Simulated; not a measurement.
Crystal: MoPd.

```
CELL_PARAMETERS angstrom
2.79390 0.00000 0.00000
-1.39695 2.41958 0.00000
0.00000 0.00000 4.56637
ATOMIC_POSITIONS crystal
Pd 0.33333 0.66667 0.00000
Mo 0.66667 0.33333 0.50000
```

The cell comes from a database or a generator and needn't be the stable form of this composition.

| Quantity | Value |
| --- | --- |
| Program | unnamed code |
| Task | relaxation of cell and atoms |
| Functional | PBE0 |
| Potentials or basis | built-in PAW |
| Cutoff | 420 eV (not typed: the program's choice for these potentials) |
| k mesh | 6 × 6 × 3 |
| Occupations | fermi-dirac, width 0.05 eV |
| Spin | no spin polarisation |

At the start: volume 15.43 Å³/atom.

**Question.** How do energy, volume and symmetry change on relaxing?

**Answer.** It ends after 5 steps and the volume is 14.87 Å³/atom (-3.7 %); space group P-6m2 (No. 187, to 0.05 Å).

The path:
| step | energy change (eV) | largest force (eV/Å) | volume (Å³) |
| --- | --- | --- | --- |
| 1 | 0.0000 | 0.0000 | 30.87 |
| 2 | -0.0402 | 0.0000 | 29.88 |
| 3 | -0.0412 | 0.0000 | 29.72 |
| 4 | -0.0411 | 0.0000 | 29.73 |
| 5 | -0.0398 | 0.0000 | 29.73 |

Final structure:
```yaml
crystal:
  lattice:
    - [2.74295, 0.00000, 0.00000]
    - [-1.37147, 2.37546, 0.00000]
    - [0.00000, 0.00000, 4.56350]
  atoms:
    - { symbol: Pd, position: [0.33333, 0.66667, 0.00000] }
    - { symbol: Mo, position: [0.66667, 0.33333, 0.50000] }
```

Caveat: the k mesh is coarse (spacing up to 0.46 Å⁻¹), so the values aren't converged, least of all with exact exchange; the plane-wave basis is chosen anew once the cell has moved, so the energies of steps on either side of that aren't comparable; the PAW data sets come from PBE, with cores solved anew for the run's functional, which leaves a small shift of forces and pressure.

Run time: a run of the PBE0 cell relaxation behind this (2 atoms in its input) needed 62 s of wall time on 2 threads of Arm Neoverse V1, with a peak memory of 0.78 GiB. Launch command: `dft run input.yaml --threads 2 --pin off --max-ram 5632MiB --backend cpu --events-out ev --progress --plain --runs-dir out`. The host was shared, so the time is rough. The program was a development build.
